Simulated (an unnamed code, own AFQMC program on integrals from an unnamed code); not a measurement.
**AlGeH4+ (triplet): quantum Monte Carlo beside coupled cluster, 6-31G**

How near does AFQMC come to the top of the ladder for AlGeH4+ (triplet)?

Method: 6-31G, frozen cores; program: unnamed code, Gaussian basis, and an in-house AFQMC program on its integrals; all values are calculated.

To be run: PBE (unrestricted); CCSD(T) on UHF; CCSDT(Q) on UHF; r2SCAN (unrestricted); PBE0 (unrestricted); CCSD(T) on UHF; B3LYP (unrestricted); wB97M-V (unrestricted); B2PLYP (unrestricted); CCSD(T) on UHF; PBE (unrestricted); r2SCAN (unrestricted); PBE0 (unrestricted); B3LYP (unrestricted); wB97M-V (unrestricted); B2PLYP (unrestricted); Phaseless AFQMC, CISD trial on UHF; Phaseless AFQMC, single-determinant trial on UHF; Free-projection AFQMC, CISD trial on UHF; Free-projection AFQMC, single-determinant trial on UHF.

1 further run of the same task is left out (it didn't finish).

**1. The system**

The geometry is a PBE0/def2-TZVP stationary point (not a proven minimum) of the parent state, kept for this charge and spin. No spin-orbit coupling is included. The filled d shell of Ge may be among the frozen orbitals whatever the setting's name suggests; the logs give the count.

6 atoms, charge 1, spin multiplicity 3.

Atoms are counted from 1 here; the program's logs count them from 0.

Bond lengths: Ge1–Al2 2.663 Å, Ge1–H3 1.726 Å, Ge1–H4 1.726 Å, Al2–H3 1.762 Å, Al2–H4 1.762 Å, Al2–H5 1.582 Å, Al2–H6 1.582 Å. Angles: Al2–Ge1–H3 40.7°, Al2–Ge1–H4 40.7°, H3–Ge1–H4 81.4°, Ge1–Al2–H3 39.7°, Ge1–Al2–H4 39.7°, Ge1–Al2–H5 117.5°, Ge1–Al2–H6 117.5°, H3–Al2–H4 79.5°, H3–Al2–H5 110.8°, H3–Al2–H6 110.8°, H4–Al2–H5 110.8°, H4–Al2–H6 110.8°, H5–Al2–H6 124.9°, Ge1–H3–Al2 99.6°, Ge1–H4–Al2 99.6°.

**2. PBE (unrestricted)**

Input file in.yaml:

```yaml
crystal:
  periodic: [false, false, false]
  atoms:
    - {symbol: Ge, position_ang: [0.000000, 0.000000, 0.784674]}
    - {symbol: Al, position_ang: [0.000000, 0.000000, -1.878421]}
    - {symbol: H, position_ang: [-1.125990, -0.000002, -0.523581]}
    - {symbol: H, position_ang: [1.125990, 0.000002, -0.523581]}
    - {symbol: H, position_ang: [0.000002, -1.402706, -2.609571]}
    - {symbol: H, position_ang: [-0.000002, 1.402706, -2.609571]}
basis:
  gaussian: {orbitals: 6-31G}
total_charge: 1
magnetization: {spin_polarized: true, initial_magnetization: 2}
hamiltonian: {xc: {name: PBE}}
output: {orbitals: {seedname: orbitals}}
```

Launch:

```
dft run in.yaml --threads 1 --pin off --events-out ev --progress --plain --max-ram 8192MiB --backend cpu
```

Log:

```text
Functional definition: PBE
  name "PBE"
  cite "Perdew, Burke & Ernzerhof, Phys. Rev. Lett. 77, 3865 (1996) doi:10.1103/PhysRevLett.77.3865"
  parent pbe
  parameter kappa = 0.804
  parameter beta = 0.06672455060314922
  exchange = pbe_x(kappa = kappa, mu = beta*pi^2/3)
  correlation = pbe_c(beta = beta)
516 factors; integrals over basis functions are off by at most 3.5e-4 eV
mean field evaluation 1: about -63144.0716 eV, gradient 1.2e1 eV
mean field evaluation 2: about -63139.2802 eV, gradient 2.2e1 eV
mean field evaluation 4: about -63145.3442 eV, gradient 9.6e-1 eV
mean field evaluation 8: about -63145.3509 eV, gradient 3.6e-2 eV
mean field evaluation 16: about -63145.3509 eV, gradient 2.9e-5 eV
mean field evaluation 32: about -63143.3442 eV, gradient 8.7e-5 eV
mean field evaluation 64: about -63143.3356 eV, gradient 1.9e0 eV
mean field -63145.35092773 eV, -2320.5488451379 hartree, gradient 1.4e-5 eV, S^2 2.003592; 10 other end points of the search recorded, 0 dependent functions left out
reference -63145.35097513 eV, -2320.5488468799 hartree; 25, 23 occupied and 25, 27 virtual orbitals, 516 factors
Total energy: -63145.35097513 eV, -2320.5488468799 hartree
```

It took 4.8 s on 1 thread of AMD EPYC 7R13 (Zen 3), shared host; peak memory 1.6 GiB.

From the report: ⟨S²⟩ of the determinant 2.004 (pure triplet: 2.00).

**3. CCSD(T) on UHF**

in.yaml, as its differences from that of step 2:

```diff
@@ -13,3 +13,2 @@
 magnetization: {spin_polarized: true, initial_magnetization: 2}
-hamiltonian: {xc: {name: PBE}}
-output: {orbitals: {seedname: orbitals}}
+correlation: {method: ccsd_t, electrons: outside_noble_gas, hamiltonian_folder: ham}
```

Launch:

```
dft run in.yaml --threads 1 --pin off --events-out ev --progress --plain --max-ram 24576MiB --backend cuda --devices 0, --max-vram 18GiB
```

Log, cut to the lines that bear on the results:

```text
Functional definition: HF
  name "HF"
  cite "Fock, Z. Phys. 61, 126 (1930) doi:10.1007/BF01340294"
  parent pbe
[...]
516 factors; integrals over basis functions are off by at most 3.5e-4 eV
[...]
mean field -63098.62178746 eV, -2318.8315809072 hartree, gradient 9.5e-6 eV, S^2 2.008424; 3 other end points of the search recorded, 0 dependent functions left out
determinant -63098.62178746 eV, -2318.8315809072 hartree, with singles and doubles -63101.49301278 eV, -2318.9370964916 hartree
determinant -63097.04432777 eV, -2318.7736103328 hartree, with singles and doubles -63100.03219213 eV, -2318.8834123229 hartree
determinant -63095.91713366 eV, -2318.7321867132 hartree, with singles and doubles -63098.96554803 eV, -2318.8442138750 hartree
determinant -63095.75274505 eV, -2318.7261455432 hartree, with singles and doubles -63098.74035136 eV, -2318.8359380500 hartree
19 core orbitals not correlated: weight in the atoms' cores, before any rotation towards them, 0.999 or more for the frozen orbitals, at most 0.001 for the correlated occupied ones
reference -63098.62178746 eV, -2318.8315809072 hartree; 6, 4 occupied and 25, 27 virtual orbitals, 516 factors
second order -2.04827098 eV of doubles, -0.00000000 eV of singles
cycle   1  -2.87379811 eV  change   -8.8e-2 eV  update   1.7e-2
[...]
cycle   9  -2.88822501 eV  change   -2.5e-6 eV  update   9.2e-6
perturbative correction -0.06671162 eV, -0.0024516070 hartree
Total energy: -63101.57672410 eV, -2318.9401728256 hartree
```

Wall time 4.9 s (1 × NVIDIA H100 80GB HBM3 with 1 thread of AMD EPYC 7R13 (Zen 3), shared host); peak host memory 1.6 GiB.

From the report: ⟨S²⟩ of the determinant 2.008 (pure triplet: 2.00); correlation -2.9549 eV; T1 0.024; largest double amplitude 0.04.

This run also writes the integrals to the folder ham.

**4. CCSDT(Q) on UHF**

in.yaml, as its differences from that of step 3:

```diff
@@ -13,2 +13,2 @@
 magnetization: {spin_polarized: true, initial_magnetization: 2}
-correlation: {method: ccsd_t, electrons: outside_noble_gas, hamiltonian_folder: ham}
+correlation: {method: ccsdt_q, electrons: outside_noble_gas}
```

The command is unchanged.

Log, cut to the lines that bear on the results:

```text
Functional definition: HF
  name "HF"
  cite "Fock, Z. Phys. 61, 126 (1930) doi:10.1007/BF01340294"
  parent pbe
[...]
932 factors; integrals over basis functions are off by at most 2.0e-7 eV
[...]
mean field -63098.62223247 eV, -2318.8315972611 hartree, gradient 1.1e-6 eV, S^2 2.008423; 2 other end points of the search recorded, 0 dependent functions left out
determinant -63098.62223247 eV, -2318.8315972611 hartree, with singles and doubles -63101.49337952 eV, -2318.9371099688 hartree
determinant -63097.04474190 eV, -2318.7736255517 hartree, with singles and doubles -63100.03174899 eV, -2318.8833960376 hartree
determinant -63095.91755609 eV, -2318.7322022375 hartree, with singles and doubles -63098.96599108 eV, -2318.8442301568 hartree
19 core orbitals not correlated: weight in the atoms' cores, before any rotation towards them, 0.999 or more for the frozen orbitals, at most 0.001 for the correlated occupied ones
reference -63098.62223247 eV, -2318.8315972611 hartree; 6, 4 occupied and 25, 27 virtual orbitals, 932 factors
second order -2.04829393 eV of doubles, -0.00000000 eV of singles
cycle   1  -2.56543355 eV  change   -5.2e-1 eV  update   7.5e-2
[...]
cycle  19  -2.98262987 eV  change   -6.7e-7 eV  update   2.4e-7
perturbative correction -0.00204959 eV, -0.0000753210 hartree
Total energy: -63101.60691193 eV, -2318.9412822080 hartree
```

It took 3.8 s on 1 × NVIDIA H100 80GB HBM3 with 1 thread of AMD EPYC 7R13 (Zen 3), shared host; peak host memory 1.6 GiB.

From the report: ⟨S²⟩ of the determinant 2.008 (pure triplet: 2.00); correlation -2.9847 eV; T1 0.027; largest double amplitude 0.05.

**5. r2SCAN (unrestricted)**

in.yaml, as its differences from that of step 4:

```diff
@@ -13,2 +13,2 @@
 magnetization: {spin_polarized: true, initial_magnetization: 2}
-correlation: {method: ccsdt_q, electrons: outside_noble_gas}
+hamiltonian: {xc: {name: r2SCAN}}
```

Launch:

```
dft run in.yaml --threads 1 --pin off --events-out ev --progress --plain --max-ram 8192MiB --backend cpu
```

Log, cut to the lines that bear on the results:

```text
Functional definition: r2SCAN
  name "r2SCAN"
  cite "Furness, Kaplan, Ning, Perdew & Sun, J. Phys. Chem. Lett. 11, 8208 (2020) doi:10.1021/acs.jpclett.0c02405"
  cite "Furness, Kaplan, Ning, Perdew & Sun, J. Phys. Chem. Lett. 11, 9248 (2020) doi:10.1021/acs.jpclett.0c03077"
  parent r2scan
[...]
516 factors; integrals over basis functions are off by at most 3.5e-4 eV
[...]
mean field -63156.58795989 eV, -2320.9617984529 hartree, gradient 2.8e-5 eV, S^2 2.006990; 4 other end points of the search recorded, 0 dependent functions left out
reference -63156.58797859 eV, -2320.9617991404 hartree; 25, 23 occupied and 25, 27 virtual orbitals, 516 factors
Total energy: -63156.58797859 eV, -2320.9617991404 hartree
```

Run time: 5.5 s. Hardware: 1 thread of AMD EPYC 7R13 (Zen 3), shared host; peak memory 1.6 GiB.

From the report: ⟨S²⟩ of the determinant 2.007 (pure triplet: 2.00).

**6. PBE0 (unrestricted)**

in.yaml, as its differences from that of step 5:

```diff
@@ -13,2 +13,3 @@
 magnetization: {spin_polarized: true, initial_magnetization: 2}
-hamiltonian: {xc: {name: r2SCAN}}
+hamiltonian: {xc: {name: PBE0}}
+output: {orbitals: {seedname: orbitals}}
```

The command is unchanged.

Log:

```text
Functional definition: PBE0
  name "PBE0"
  cite "Adamo & Barone, J. Chem. Phys. 110, 6158 (1999) doi:10.1063/1.478522"
  cite "Perdew, Burke & Ernzerhof, Phys. Rev. Lett. 77, 3865 (1996) doi:10.1103/PhysRevLett.77.3865"
  parent pbe
  parameter a = 0.25
  parameter kappa = 0.804
  parameter beta = 0.06672455060314922
  exchange = (1 - a)*pbe_x(kappa = kappa, mu = beta*pi^2/3) + a*exact_x
  correlation = pbe_c(beta = beta)
516 factors; integrals over basis functions are off by at most 3.5e-4 eV
mean field evaluation 1: about -63146.8160 eV, gradient 8.3e0 eV
mean field evaluation 2: about -63146.8688 eV, gradient 8.3e0 eV
mean field evaluation 4: about -63147.5184 eV, gradient 4.9e-1 eV
mean field evaluation 8: about -63147.5478 eV, gradient 4.8e-2 eV
mean field evaluation 16: about -63147.5478 eV, gradient 1.6e-4 eV
mean field -63147.54781183 eV, -2320.6295791396 hartree, gradient 1.0e-5 eV, S^2 2.005957; 1 other end points of the search recorded, 0 dependent functions left out
reference -63147.54784707 eV, -2320.6295804346 hartree; 25, 23 occupied and 25, 27 virtual orbitals, 516 factors
Total energy: -63147.54784707 eV, -2320.6295804346 hartree
```

It took 2.4 s on 1 thread of AMD EPYC 7R13 (Zen 3), shared host; peak memory 1.6 GiB.

From the report: ⟨S²⟩ of the determinant 2.006 (pure triplet: 2.00).

**7. CCSD(T) on UHF**

in.yaml, as its differences from that of step 6:

```diff
@@ -10,6 +10,5 @@
 basis:
-  gaussian: {orbitals: 6-31G}
+  gaussian: {orbitals: def2-TZVPP}
 total_charge: 1
 magnetization: {spin_polarized: true, initial_magnetization: 2}
-hamiltonian: {xc: {name: PBE0}}
-output: {orbitals: {seedname: orbitals}}
+correlation: {method: ccsd_t, electrons: outside_noble_gas}
```

Launch:

```
dft run in.yaml --threads 1 --pin off --events-out ev --progress --plain --max-ram 24576MiB --backend cuda --devices 0, --max-vram 18GiB
```

Log, cut to the lines that bear on the results:

```text
Functional definition: HF
  name "HF"
  cite "Fock, Z. Phys. 61, 126 (1930) doi:10.1007/BF01340294"
  parent pbe
[...]
875 factors; integrals over basis functions are off by at most 1.2e-3 eV
[...]
mean field -63109.64222761 eV, -2319.2365746129 hartree, gradient 1.9e-6 eV, S^2 2.009950; 6 other end points of the search recorded, 0 dependent functions left out
determinant -63109.64222761 eV, -2319.2365746129 hartree, with singles and doubles -63115.20981200 eV, -2319.4411795651 hartree
determinant -63108.40575878 eV, -2319.1911352213 hartree, with singles and doubles -63114.10791022 eV, -2319.4006854218 hartree
determinant -63107.14219462 eV, -2319.1447000950 hartree, with singles and doubles -63112.80820845 eV, -2319.3529222626 hartree
determinant -63107.10179274 eV, -2319.1432153532 hartree, with singles and doubles -63112.81955082 eV, -2319.3533390872 hartree
determinant -63106.37601973 eV, -2319.1165436871 hartree, with singles and doubles -63112.38838384 eV, -2319.3374939928 hartree
19 core orbitals not correlated: weight in the atoms' cores, before any rotation towards them, 1.000 or more for the frozen orbitals, at most 0.000 for the correlated occupied ones
reference -63109.64222761 eV, -2319.2365746129 hartree; 6, 4 occupied and 121, 123 virtual orbitals, 875 factors
second order -4.37395719 eV of doubles, -0.00000000 eV of singles
cycle   1  -5.39811021 eV  change   -4.0e-1 eV  update   2.3e-2
[...]
cycle  10  -5.41992250 eV  change    1.8e-6 eV  update   7.6e-6
perturbative correction -0.17899009 eV, -0.0065777645 hartree
Total energy: -63115.24114020 eV, -2319.4423308554 hartree
```

Wall time 7 s (1 × NVIDIA H100 80GB HBM3 with 1 thread of AMD EPYC 7R13 (Zen 3), shared host); peak host memory 1.6 GiB.

From the report: ⟨S²⟩ of the determinant 2.010 (pure triplet: 2.00); correlation -5.5989 eV; T1 0.030; largest double amplitude 0.04.

**8. B3LYP (unrestricted)**

in.yaml, as its differences from that of step 7:

```diff
@@ -10,5 +10,5 @@
 basis:
-  gaussian: {orbitals: def2-TZVPP}
+  gaussian: {orbitals: 6-31G}
 total_charge: 1
 magnetization: {spin_polarized: true, initial_magnetization: 2}
-correlation: {method: ccsd_t, electrons: outside_noble_gas}
+hamiltonian: {xc: {name: B3LYP}}
```

Launch:

```
dft run in.yaml --threads 1 --pin off --events-out ev --progress --plain --max-ram 8192MiB --backend cpu
```

Log, cut to the lines that bear on the results:

```text
Functional definition: B3LYP
  name "B3LYP"
  cite "Stephens, Devlin, Chabalowski & Frisch, J. Phys. Chem. 98, 11623 (1994) doi:10.1021/j100096a001"
  cite "Becke, Phys. Rev. A 38, 3098 (1988) doi:10.1103/PhysRevA.38.3098"
  cite "Lee, Yang & Parr, Phys. Rev. B 37, 785 (1988) doi:10.1103/PhysRevB.37.785"
  cite "Vosko, Wilk & Nusair, Can. J. Phys. 58, 1200 (1980) doi:10.1139/p80-159"
[...]
516 factors; integrals over basis functions are off by at most 3.5e-4 eV
[...]
mean field -63159.84687337 eV, -2321.0815613146 hartree, gradient 8.5e-6 eV, S^2 2.004721; 4 other end points of the search recorded, 0 dependent functions left out
reference -63159.84711340 eV, -2321.0815701353 hartree; 25, 23 occupied and 25, 27 virtual orbitals, 516 factors
Total energy: -63159.84711340 eV, -2321.0815701353 hartree
```

It took 3.5 s on 1 thread of AMD EPYC 7R13 (Zen 3), shared host; peak memory 1.6 GiB.

From the report: ⟨S²⟩ of the determinant 2.005 (pure triplet: 2.00).

**9. wB97M-V (unrestricted)**

in.yaml, as its differences from that of step 8:

```diff
@@ -13,2 +13,3 @@
 magnetization: {spin_polarized: true, initial_magnetization: 2}
-hamiltonian: {xc: {name: B3LYP}}
+hamiltonian: {xc: {name: wB97M-V}}
+output: {orbitals: {seedname: orbitals}}
```

The command is unchanged.

Log, cut to the lines that bear on the results:

```text
Functional definition: wB97M-V
  name "wB97M-V"
  cite "Mardirossian & Head-Gordon, J. Chem. Phys. 144, 214110 (2016) doi:10.1063/1.4952647"
  cite "Becke, J. Chem. Phys. 107, 8554 (1997) doi:10.1063/1.475007"
  cite "Vydrov & Van Voorhis, J. Chem. Phys. 133, 244103 (2010) doi:10.1063/1.3521275"
  # Of w^i u^j: cxij and so on, Table III.
[...]
  gx(w, u) = 1 - cx + cx01*u + cx10*w
  gss(w, u) = css00 + css04*u^4 + css10*w + css20*w^2 + css43*w^4*u^3
  gos(w, u) = cos00 + cos10*w + (cos20 + cos21*u)*w^2 + (cos60 + cos61*u)*w^6
[...]
      + integral(e_c_pw_mod_opposite_spin*gos(b97_w_opposite, b97_u_opposite)) + vv10(b, c)
516 factors; integrals over basis functions are off by at most 3.5e-4 eV
185 factors; integrals over basis functions are off by at most 9.6e-6 eV
[...]
mean field -63153.80525189 eV, -2320.8595358201 hartree, gradient 1.1e-5 eV, S^2 2.005765; 1 other end points of the search recorded, 0 dependent functions left out
reference -63153.80530470 eV, -2320.8595377611 hartree; 25, 23 occupied and 25, 27 virtual orbitals, 516 factors
Total energy: -63153.80530470 eV, -2320.8595377611 hartree
```

It took 8.5 s on 1 thread of AMD EPYC 7R13 (Zen 3), shared host; peak memory 1.6 GiB.

From the report: ⟨S²⟩ of the determinant 2.006 (pure triplet: 2.00).

**10. B2PLYP (unrestricted)**

in.yaml, as its differences from that of step 9:

```diff
@@ -13,3 +13,3 @@
 magnetization: {spin_polarized: true, initial_magnetization: 2}
-hamiltonian: {xc: {name: wB97M-V}}
-output: {orbitals: {seedname: orbitals}}
+hamiltonian: {xc: {name: B2PLYP}}
+correlation: {electrons: outside_noble_gas}
```

Launched as before.

Log, cut to the lines that bear on the results:

```text
Functional definition: B2PLYP
  name "B2PLYP"
  cite "Grimme, J. Chem. Phys. 124, 034108 (2006) doi:10.1063/1.2148954"
  cite "Becke, Phys. Rev. A 38, 3098 (1988) doi:10.1103/PhysRevA.38.3098"
  cite "Lee, Yang & Parr, Phys. Rev. B 37, 785 (1988) doi:10.1103/PhysRevB.37.785"
[...]
516 factors; integrals over basis functions are off by at most 3.5e-4 eV
[...]
mean field -63141.75450592 eV, -2320.4166790742 hartree, gradient 7.8e-6 eV, S^2 2.007758; 2 other end points of the search recorded, 0 dependent functions left out
19 core orbitals not correlated: weight in the atoms' cores, before any rotation towards them, 0.998 or more for the frozen orbitals, at most 0.001 for the correlated occupied ones
reference -63141.75465587 eV, -2320.4166845849 hartree; 6, 4 occupied and 25, 27 virtual orbitals, 516 factors
second order -2.85318418 eV of doubles, -0.00000000 eV of singles
Total energy: -63142.52501560 eV, -2320.4449947827 hartree
```

It took 2.5 s on 1 thread of AMD EPYC 7R13 (Zen 3), shared host; peak memory 1.6 GiB.

From the report: ⟨S²⟩ of the determinant 2.008 (pure triplet: 2.00).

**11. CCSD(T) on UHF**

in.yaml, as its differences from that of step 10:

```diff
@@ -10,6 +10,5 @@
 basis:
-  gaussian: {orbitals: 6-31G}
+  gaussian: {orbitals: "def2-QZVPP.json"}
 total_charge: 1
 magnetization: {spin_polarized: true, initial_magnetization: 2}
-hamiltonian: {xc: {name: B2PLYP}}
-correlation: {electrons: outside_noble_gas}
+correlation: {method: ccsd_t, electrons: outside_noble_gas}
```

Launch:

```
dft run in.yaml --threads 1 --pin off --events-out ev --progress --plain --max-ram 24576MiB --backend cuda --devices 0, --max-vram 18GiB
```

Log, cut to the lines that bear on the results:

```text
Functional definition: HF
  name "HF"
  cite "Fock, Z. Phys. 61, 126 (1930) doi:10.1007/BF01340294"
  parent pbe
[...]
1707 factors; integrals over basis functions are off by at most 8.0e-4 eV
[...]
mean field -63111.01553662 eV, -2319.2870427879 hartree, gradient 2.3e-6 eV, S^2 2.010046; 6 other end points of the search recorded, 0 dependent functions left out
determinant -63111.01553662 eV, -2319.2870427879 hartree, with singles and doubles -63116.87577756 eV, -2319.5024026705 hartree
determinant -63109.76056041 eV, -2319.2409232630 hartree, with singles and doubles -63115.76685223 eV, -2319.4616504162 hartree
determinant -63108.51031716 eV, -2319.1949776709 hartree, with singles and doubles -63114.47888286 eV, -2319.4143184148 hartree
determinant -63108.47589367 eV, -2319.1937126311 hartree, with singles and doubles -63114.50093740 eV, -2319.4151289042 hartree
determinant -63107.75042945 eV, -2319.1670523126 hartree, with singles and doubles -63114.07111618 eV, -2319.3993332657 hartree
19 core orbitals not correlated: weight in the atoms' cores, before any rotation towards them, 1.000 or more for the frozen orbitals, at most 0.000 for the correlated occupied ones
reference -63111.01553662 eV, -2319.2870427879 hartree; 6, 4 occupied and 254, 256 virtual orbitals, 1707 factors
second order -4.65020187 eV of doubles, -0.00000000 eV of singles
cycle   1  -5.59456606 eV  change   -5.1e-1 eV  update   2.7e-2
[...]
cycle  10  -5.62667591 eV  change    3.4e-6 eV  update   9.1e-6
perturbative correction -0.19565234 eV, -0.0071900910 hartree
Total energy: -63116.83786487 eV, -2319.5010094048 hartree
```

It took 18 s on 1 × NVIDIA H100 80GB HBM3 with 1 thread of AMD EPYC 7R13 (Zen 3), shared host; peak host memory 1.6 GiB.

From the report: ⟨S²⟩ of the determinant 2.010 (pure triplet: 2.00); correlation -5.8223 eV; T1 0.030; largest double amplitude 0.04.

**12. PBE (unrestricted)**

in.yaml, as its differences from that of step 11:

```diff
@@ -10,5 +10,6 @@
 basis:
-  gaussian: {orbitals: "def2-QZVPP.json"}
+  gaussian: {orbitals: def2-TZVP}
 total_charge: 1
 magnetization: {spin_polarized: true, initial_magnetization: 2}
-correlation: {method: ccsd_t, electrons: outside_noble_gas}
+hamiltonian: {xc: {name: PBE}}
+output: {orbitals: {seedname: orbitals}}
```

Launch:

```
dft run in.yaml --threads 1 --pin off --events-out ev --progress --plain --max-ram 8192MiB --backend cpu
```

Log:

```text
Functional definition: PBE
  name "PBE"
  cite "Perdew, Burke & Ernzerhof, Phys. Rev. Lett. 77, 3865 (1996) doi:10.1103/PhysRevLett.77.3865"
  parent pbe
  parameter kappa = 0.804
  parameter beta = 0.06672455060314922
  exchange = pbe_x(kappa = kappa, mu = beta*pi^2/3)
  correlation = pbe_c(beta = beta)
793 factors; their error is unknown
mean field evaluation 1: about -63152.7581 eV, gradient 2.3e1 eV
mean field evaluation 2: about -63141.2501 eV, gradient 4.5e1 eV
mean field evaluation 4: about -63154.2580 eV, gradient 1.3e1 eV
mean field evaluation 8: about -63156.5937 eV, gradient 1.3e0 eV
mean field evaluation 16: about -63156.6065 eV, gradient 2.6e-2 eV
mean field evaluation 32: about -63154.3590 eV, gradient 2.6e-2 eV
mean field -63156.60648233 eV, -2320.9624791403 hartree, gradient 1.1e-5 eV, S^2 2.004326; 7 other end points of the search recorded, 0 dependent functions left out
reference -63156.60652374 eV, -2320.9624806621 hartree; 25, 23 occupied and 84, 86 virtual orbitals, 793 factors
Total energy: -63156.60652374 eV, -2320.9624806621 hartree
```

It took 9.5 s on 1 thread of AMD EPYC 7R13 (Zen 3), shared host; peak memory 1.6 GiB.

From the report: ⟨S²⟩ of the determinant 2.004 (pure triplet: 2.00).

(Part 1 of 2 ends here.)
